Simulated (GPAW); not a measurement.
# Cr3SnN in GPAW: the effect of target pressure

The system is Cr3SnN.

```
CELL_PARAMETERS angstrom
3.93689 0.00000 0.00000
0.00000 3.93689 0.00000
0.00000 0.00000 3.93689
ATOMIC_POSITIONS crystal
Sn 0.00000 0.00000 0.00000
Cr 0.50000 0.50000 0.00000
Cr 0.00000 0.50000 0.50000
Cr 0.50000 0.00000 0.50000
N 0.50000 0.50000 0.50000
```

The cell comes from a database or a generator and needn't be the stable form of this composition.

Alike in all runs:

| Property | Result |
| --- | --- |
| Program | GPAW 26.7.0 |
| Task | relaxation of cell and atoms |
| Functional | PBEsol |
| Potentials or basis | PAW data sets generated in the run's folder for this functional |
| Cutoff | 800 eV |
| Basis | pw |
| k mesh | 5 × 5 × 5 |
| Occupations | fermi-dirac, width 0.05 eV |
| Spin | collinear spin, ferromagnetic start |
| Starting moments | [0.0, 3.0, 3.0, 3.0, 0.0] μB |

Each run relaxes the cell or the atoms first.

```tsv
target pressure	target pressure	relaxed volume (Å³/atom)	moment (μB)
0 GPa	-	11.74	1.13
2 GPa	2 GPa	11.65	1.09
5 GPa	5 GPa	11.51	1.04
10 GPa	10 GPa	11.31	0.91
20 GPa	20 GPa	?	?
30 GPa	30 GPa	10.64	0.49
```

Q: What does the run with target pressure 20 GPa give?

A: Relaxed volume 10.94 Å³/atom; moment 0.62 μB.

Worked out: In Murnaghan's law V^(-B') rises as a straight line in P. The other rows fit best with B' = 4.4, V0 = 11.74 Å³/atom and B0 = 243 GPa, which gives 10.95 Å³/atom at 20 GPa, against the run's 10.94. A parabola through the other rows of the moment, of slope -0.0214 μB per GPa there, gives 0.70 μB, against the run's 0.62.

Caveats: each step starts from the last one's moments, so a moment once lost doesn't come back; the real-space grid changes only in steps as the cell moves; only a ferromagnetic start was run, and an antiferromagnetic order may lie lower in energy (some runs).

Time and hardware: 6 timed runs behind this (PBEsol cell relaxation; inputs of 5 atoms) took 5.6 to 6.8 min of wall time each (median 5.8 min), on one thread of Intel Xeon Platinum 8259CL (Skylake/Cascade Lake). The hosts were shared with other jobs, which can slow a run.
